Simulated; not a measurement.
**ZnS: a frozen normal mode**

This session takes ZnS and sets out to freeze in mode 10 at growing amplitude.

Computed with an electronic-structure code (DFT PBE, scalar-relativistic, plane waves, PAW, unless a step's input says otherwise).

### Step 1. The system as given

The structure is hexagonal, space group P6_3mc (No. 186). Conventional cell: a = 3.811 Å, b = 3.811 Å, c = 6.234 Å, α = 90.00°, β = 90.00°, γ = 120.00°. Around Zn (site symmetry 3m) lie 4 S at 2.31 to 2.40 Å. Around S (site symmetry 3m) lie 4 Zn at 2.31 to 2.40 Å.

As a file:

```
CELL_PARAMETERS angstrom
3.81100 0.00000 0.00000
-1.90550 3.30042 0.00000
0.00000 0.00000 6.23400
ATOMIC_POSITIONS crystal
Zn 0.33333 0.66667 0.00000
Zn 0.66667 0.33333 0.50000
S 0.33333 0.66667 0.38500
S 0.66667 0.33333 0.88500
```

No relaxation comes first: the listed cell is the starting point.

### Step 2. The reference cell

The reference gives a free energy of -8445.4207 eV, pressure 2.33 GPa, largest force 0.319 eV/Å and gap on the mesh 2.25 eV. It was computed beforehand with the settings of the runs below.

### Step 3. Setting up a frozen normal mode

Mode 10 of the phonon run on this cell, counted from the lowest, is frozen in: each atom moves by x times its row below, so x is the largest displacement.

```
atom      ux     uy     uz
 Zn1   0.417  0.000  0.000
 Zn2  -0.417  0.000  0.000
  S3   1.000  0.000  0.000
  S4  -1.000  0.000  0.000
```

### Step 4. Point x = -0.200 Å

The input, input.yaml:

```yaml
crystal:
  lattice:
    - [3.8109987816, 0.0, 0.0]
    - [-1.9054993908, 3.3004217586, 0.0]
    - [0.0, 0.0, 6.234]
  atoms:
    - { symbol: Zn, position: [0.3114656078, 0.6666666667, 0.0] }
    - { symbol: Zn, position: [0.6885343922, 0.3333333333, 0.5] }
    - { symbol: S, position: [0.2808536524, 0.6666666667, 0.385] }
    - { symbol: S, position: [0.7191463476, 0.3333333333, 0.885] }
basis:
  ecutwfc: 420
kpoints:
  mp_grid: { grid: [12, 12, 6] }
hamiltonian:
  xc: pbe
scf:
  occupations: { method: gaussian, width: 0.05 }
output:
  forces: true
  stress: true
  eigenvalues: true
  write_density: true
  write_potential: true
  elf: true
  volumetric_format: npy
```

Launch:

```sh
$ dft run input.yaml --threads 2 --pin off --max-ram 5120MiB --backend cpu --events-out ev --progress --plain --runs-dir out
```

The log of the run:

```text
Warning: RAYON_NUM_THREADS=2 ignored (pool sized by the plan → 2); use --threads N
Engine: dft, x86_64-unknown-linux-gnu
Pseudopotentials: kind: paw
Pseudopotential: Zn, paw, valence charge 12, recommended cutoff 420 eV (normal), Zn.paw
Pseudopotential: S, paw, valence charge 6, recommended cutoff 420 eV (normal), S.paw
Functional definition: PBE
  parameter kappa = 0.804
  parameter beta = 0.06672455060314922
  exchange = pbe_x(kappa = kappa, mu = beta*pi^2/3)
  correlation = pbe_c(beta = beta)
Crystal: 4 atoms, lattice volume = 78.411 Å³
Basis set: ecut = 420 eV, 1521 PW (Γ), exchange–correlation on 54×54×90 points (8 copies of the dense FFT grid, shifted against one another)
Bands: 22, of which v1, the nominal top of the filled ones, is band 18 counted from 1 (17 counted from 0)
Symmetry: 2 space group operations
Space group: P21 (ITA 4), of the structure as read, at distance tolerance 4.3e-5 Å
k-points: 296 of 864 (time reversal used)
Non-local potential: Zn, projectors of the file, l = 0: 2, l = 1: 2, l = 2: 3, l = 3: 1
Non-local potential: S, projectors of the file, l = 0: 2, l = 1: 2, l = 2: 2
PAW form: soft (Blöchl's): semilocal exchange-correlation on the pseudo side does not see the compensation charge
PAW one-centre angular grid: Zn, 590 points (default); XC on 64 Gauss nodes
PAW one-centre angular grid: S, 110 points (default); XC on 64 Gauss nodes
Initial density: superposition of atomic densities (neutral atoms: chi_scale 0, normalization atom), corrected by the library's trained network
Initial wavefunctions: pseudopotential atomic-orbital guess
Functional: x = pbe(κ = 0.804, μ = 0.2195149727645171), c = pbe(β = 0.06672455060314922)
SCF iter   1: F=—  HF=-8444.812550 eV  |F-HF|=—  |Δ(HF+E_count)|=         —  Δρ=6.74e-4  dr2=2.73e-4  ethr=1.77e-3  ⟨swp⟩=6.2  Hψ=32484  notcnv=0
preconditioner: auto → Resta (q_TF=auto, 2.396 Å⁻¹)  ε∞=6.5  [insulator: Δε(μ)=2.175 eV  Ē_g=10.691 eV  σ=0.050 eV  W_gap=1.00  n_scr=22 (ndim 8)  ℏωp=25.2 eV  f_vac=0.037  D(μ)=0.00/eV (n_scr^D=0)  ε∞_Penn≈6.5]
SCF iter   2: F=—  HF=-8444.812259 eV  |F-HF|=—  |Δ(HF+E_count)|=   2.91e-4  Δρ=4.50e-4  dr2=1.39e-4  ethr=7.59e-7  ⟨swp⟩=2.6  Hψ=14302  notcnv=0
SCF iter   3: F=—  HF=-8444.812389 eV  |F-HF|=—  |Δ(HF+E_count)|=   1.30e-4  Δρ=2.29e-4  dr2=2.57e-5  ethr=3.85e-7  ⟨swp⟩=2.0  Hψ=11840  notcnv=0
SCF iter   4: F=—  HF=-8444.812398 eV  |F-HF|=—  |Δ(HF+E_count)|=   9.48e-6  Δρ=8.02e-5  dr2=5.74e-6  ethr=7.15e-8  ⟨swp⟩=2.0  Hψ=10919  notcnv=0
SCF iter   5: F=—  HF=-8444.812398 eV  |F-HF|=—  |Δ(HF+E_count)|=   1.12e-7  Δρ=5.65e-5  dr2=1.85e-6  ethr=1.60e-8  ⟨swp⟩=2.0  Hψ=11196  notcnv=0
SCF iter   6: F=-8444.812399 eV  HF=-8444.812399 eV  |F-HF|=1.21e-7  |Δ(HF+E_count)|=   5.62e-7  Δρ=8.76e-6  dr2=7.39e-8  ethr=2.78e-10  ⟨swp⟩=6.5  Hψ=45949  notcnv=0
SCF 1 converged in 6 iterations: F = -8444.812399 eV  dr2 = 7.39e-8
SCF converged after 6 iterations
Free energy (F): -8444.812399 eV
Harris-Foulkes:  -8444.812399 eV  (|F-HF|=1.21e-7)
Internal energy: -8444.812399 eV  (E = F + TS)
E sigma→0 (E₀):  -8444.812399 eV
Fermi energy:    7.020018 eV
--- Per-component energies (eV) ---
  E_band       = 8.827686
  E_kinetic    = 478.757924
  E_local      = -4102.452346  (includes V_loc(G=0)·N_el)
  E_nonlocal   = 1284.892676
  E_hartree    = 1715.302124
  E_xc         = -469.832597
  E_vxc        = -280.424329  (∫ρ·V_xc dr)
  E_paw        = -4855.918575  (= ΣΔE_a)
  E_vpaw       = -802.550764  (= ΣTr[D̂ρ^β])
  E_aug_tail   = -0.000728  (compensation charges beyond the density's cutoff)
  E_ewald      = -2495.560877
  E_smearing   = -0.000000  (= −TS)
  E_closure    = -0.000000  (closes the sum)
  Σ components = -8444.812399   (vs F -8444.812399, Δ=0.00e0)
--- Forces (eV/Å), atoms counted from 1 ---
  atom   1  Zn     2.04701147     0.94637349     0.85598560
  atom   2  Zn    -2.04701147    -0.94637349     0.85598560
  atom   3  S      2.36167279     1.01067209    -0.85599264
  atom   4  S     -2.36167279    -1.01067209    -0.85599264
  max |Σ_I F_I| component: 1.41e-5 eV/Å
--- Stress (GPa, compression-positive) ---
        9.357662       8.899498       0.000000
        8.899499       5.657226      -0.000000
        0.000000      -0.000000       2.709680
  P = ⅓ Tr σ = 5.9082 GPa (59.082 kbar)
--- Band table (eV; the first three rows and the last of 296) ---
  k-point 0: bands = ["-7.4374", "-6.5223", "-0.8009", "-0.7714", "-0.5806", "-0.5363", "-0.4317", "-0.2373", "-0.1389", "-0.0885", "-0.0679", "0.1053", "0.7426", "4.5312", "5.5260", "5.5715", "5.8836", "5.9300", "8.1100", "8.9702", "12.1592", "12.2757"]
  k-point 1: bands = ["-7.3847", "-6.5943", "-0.7974", "-0.7746", "-0.5868", "-0.5429", "-0.4373", "-0.2791", "-0.1351", "-0.0932", "-0.0701", "-0.0609", "1.1945", "4.5906", "5.3422", "5.4948", "5.5597", "5.8628", "8.5967", "9.0232", "12.1098", "12.1514"]
  k-point 2: bands = ["-7.2353", "-6.7815", "-0.7900", "-0.7806", "-0.5988", "-0.5676", "-0.4479", "-0.3993", "-0.1354", "-0.1062", "-0.1051", "-0.0776", "2.0622", "4.2436", "4.7844", "5.2910", "5.6274", "5.8047", "9.1741", "9.2264", "12.0385", "12.0798"]
  k-point 295: bands = ["-6.4090", "-6.4090", "-0.6937", "-0.6937", "-0.6179", "-0.6179", "-0.1845", "-0.1845", "-0.0908", "-0.0908", "0.1111", "0.1111", "1.4252", "1.4252", "4.0284", "4.0284", "4.3145", "4.3145", "9.5347", "9.5347", "10.8389", "10.8389"]
```

Run time: 13 s. Hardware: 2 threads of Intel Xeon 6975P-C (Granite Rapids), shared host; peak memory 0.69 GiB.

Density in a lattice plane of the grid's cell (edges 3.81 and 6.23 Å, at 0.333 of the third edge), which holds Zn and S.

Values in e/Å³, 12 rows by 8 columns:
```
 0.50  0.21  0.14  0.24  0.77  0.95  0.47  1.12
 0.38  0.12  0.08  0.18  0.66  1.03  0.80  0.99
 0.16  0.05  0.04  0.09  0.30  0.72  0.87  0.49
 0.09  0.04  0.03  0.07  0.18  0.38  0.42  0.23
 0.14  0.08  0.07  0.11  0.45  2.85  2.95  0.53
 0.29  0.21  0.18  0.20  0.98 23.24 24.00  1.30
 0.38  0.36  0.27  0.21  0.47  2.87  2.96  0.62
 0.27  0.30  0.22  0.14  0.13  0.22  0.25  0.22
 0.12  0.14  0.11  0.06  0.04  0.04  0.05  0.08
 0.07  0.08  0.07  0.05  0.04  0.05  0.05  0.06
 0.14  0.13  0.10  0.09  0.12  0.20  0.23  0.18
 0.34  0.23  0.16  0.18  0.41  0.82  0.93  0.67
```
Columns run along the first of these edges and rows up along the second, over one cell in 8 and 12 even steps from the bottom left corner. Atoms in the plane (fractional): Zn at (0.69, 0.50), S at (0.72, 0.89).

ELF in the same plane.

Ten even steps from '0' (0.00) to '9' (0.89):
```
73211479964689
85212489820279
85211489841379
74101379988898
52000258999997
21000124666664
10000011222221
11111111110121
23332111000012
35664211000012
57776311000013
67876421111124
67776421122224
56665311111124
34553210000012
12221100000001
11111000111100
11111113455432
32111246888775
52211369998898
```
Columns run along the first of these edges and rows up along the second, over one cell in 14 and 20 even steps from the bottom left corner. Atoms in the plane (fractional): Zn at (0.69, 0.50), S at (0.72, 0.89).

Both are smooth fields of the valence electrons: close to the nuclei they are not physical.

Outside the cores ELF peaks at 0.90 on the S–Zn line, 0.8 Å from S.

### Step 5. Point x = 0.150 Å

The input, input.yaml:

```yaml
crystal:
  lattice:
    - [3.8109987816, 0.0, 0.0]
    - [-1.9054993908, 3.3004217586, 0.0]
    - [0.0, 0.0, 6.234]
  atoms:
    - { symbol: Zn, position: [0.3497341275, 0.6666666667, 0.0] }
    - { symbol: Zn, position: [0.6502658725, 0.3333333333, 0.5] }
    - { symbol: S, position: [0.372693094, 0.6666666667, 0.385] }
    - { symbol: S, position: [0.627306906, 0.3333333333, 0.885] }
basis:
  ecutwfc: 420
kpoints:
  mp_grid: { grid: [12, 12, 6] }
hamiltonian:
  xc: pbe
scf:
  occupations: { method: gaussian, width: 0.05 }
output:
  forces: true
  stress: true
  eigenvalues: true
```

Launch:

```sh
$ dft run input.yaml --threads 2 --pin off --max-ram 5120MiB --backend cpu --events-out ev --progress --plain --runs-dir out
```

The log of the run, shortened:

```text
Warning: RAYON_NUM_THREADS=2 ignored (pool sized by the plan → 2); use --threads N
[...]
[... 4 set-up lines as earlier in the session ...]
[...]
Crystal: 4 atoms, lattice volume = 78.411 Å³
Basis set: ecut = 420 eV, 1521 PW (Γ), exchange–correlation on 54×54×90 points (8 copies of the dense FFT grid, shifted against one another)
Bands: 22, of which v1, the nominal top of the filled ones, is band 18 counted from 1 (17 counted from 0)
[... 2 set-up lines as earlier in the session ...]
k-points: 296 of 864 (time reversal used)
[...]
SCF iter   1: F=—  HF=-8445.087085 eV  |F-HF|=—  |Δ(HF+E_count)|=         —  Δρ=6.09e-4  dr2=2.26e-4  ethr=1.77e-3  ⟨swp⟩=6.1  Hψ=31895  notcnv=0
[...]
SCF iter   6: F=-8445.087095 eV  HF=-8445.087095 eV  |F-HF|=9.84e-8  |Δ(HF+E_count)|=   6.11e-7  Δρ=8.05e-6  dr2=6.32e-8  ethr=2.78e-10  ⟨swp⟩=3.1  Hψ=29754  notcnv=0
[...]
SCF converged after 6 iterations
Free energy (F): -8445.087095 eV
[...]
E sigma→0 (E₀):  -8445.087095 eV
Fermi energy:    7.007581 eV
[...]
--- Forces (eV/Å), atoms counted from 1 ---
  atom   1  Zn    -1.45438348     0.52124979     0.61238028
  atom   2  Zn     1.45438348    -0.52124979     0.61238028
  atom   3  S     -1.69178542     0.55756507    -0.61238764
  atom   4  S      1.69178542    -0.55756507    -0.61238764
[...]
--- Stress (GPa, compression-positive) ---
        6.615099      -6.354671       0.000000
       -6.354672       4.419636      -0.000000
        0.000000      -0.000000       1.923709
  P = ⅓ Tr σ = 4.3195 GPa (43.195 kbar)
--- Band table (eV; the first three rows and the last of 296) ---
[... band rows left out ...]
[...]
```

Run time: 10 s. Hardware: 2 threads of Intel Xeon 6975P-C (Granite Rapids), shared host; peak memory 0.67 GiB.

### Step 6. x = -0.100 Å

The input, input.yaml:

```yaml
crystal:
  lattice:
    - [3.8109987816, 0.0, 0.0]
    - [-1.9054993908, 3.3004217586, 0.0]
    - [0.0, 0.0, 6.234]
  atoms:
    - { symbol: Zn, position: [0.3223994706, 0.6666666667, 0.0] }
    - { symbol: Zn, position: [0.6776005294, 0.3333333333, 0.5] }
    - { symbol: S, position: [0.3070934929, 0.6666666667, 0.385] }
    - { symbol: S, position: [0.6929065071, 0.3333333333, 0.885] }
basis:
  ecutwfc: 420
kpoints:
  mp_grid: { grid: [12, 12, 6] }
hamiltonian:
  xc: pbe
scf:
  occupations: { method: gaussian, width: 0.05 }
output:
  forces: true
  stress: true
  eigenvalues: true
```

Launch:

```sh
$ dft run input.yaml --threads 2 --pin off --max-ram 5120MiB --backend cpu --events-out ev --progress --plain --runs-dir out
```

The log of the run, shortened:

```text
[...]
SCF converged after 6 iterations
Free energy (F): -8445.275186 eV
[...]
E sigma→0 (E₀):  -8445.275186 eV
Fermi energy:    7.009338 eV
[...]
--- Forces (eV/Å), atoms counted from 1 ---
  atom   1  Zn     0.93078255     0.22818644     0.44678415
  atom   2  Zn    -0.93078255    -0.22818644     0.44678415
  atom   3  S      1.08961444     0.24436599    -0.44679026
  atom   4  S     -1.08961444    -0.24436599    -0.44679026
[...]
--- Stress (GPa, compression-positive) ---
        4.620800       4.083952       0.000000
        4.083952       3.609031      -0.000000
        0.000000      -0.000000       1.391647
  P = ⅓ Tr σ = 3.2072 GPa (32.072 kbar)
--- Band table (eV; the first three rows and the last of 296) ---
  k-point 0: bands = ["-7.3573", "-6.4351", "-0.6141", "-0.5627", "-0.4705", "-0.4683", "-0.3875", "-0.0775", "-0.0471", "0.0236", "0.0292", "0.1919", "0.7140", "4.7553", "5.2736", "5.7351", "5.8819", "5.9063", "8.1124", "8.8913", "12.0957", "12.2791"]
[...]
```

Run time: 9.9 s. Hardware: 2 threads of Intel Xeon 6975P-C (Granite Rapids), shared host; peak memory 0.68 GiB.

(Part 1 of 2 ends here.)
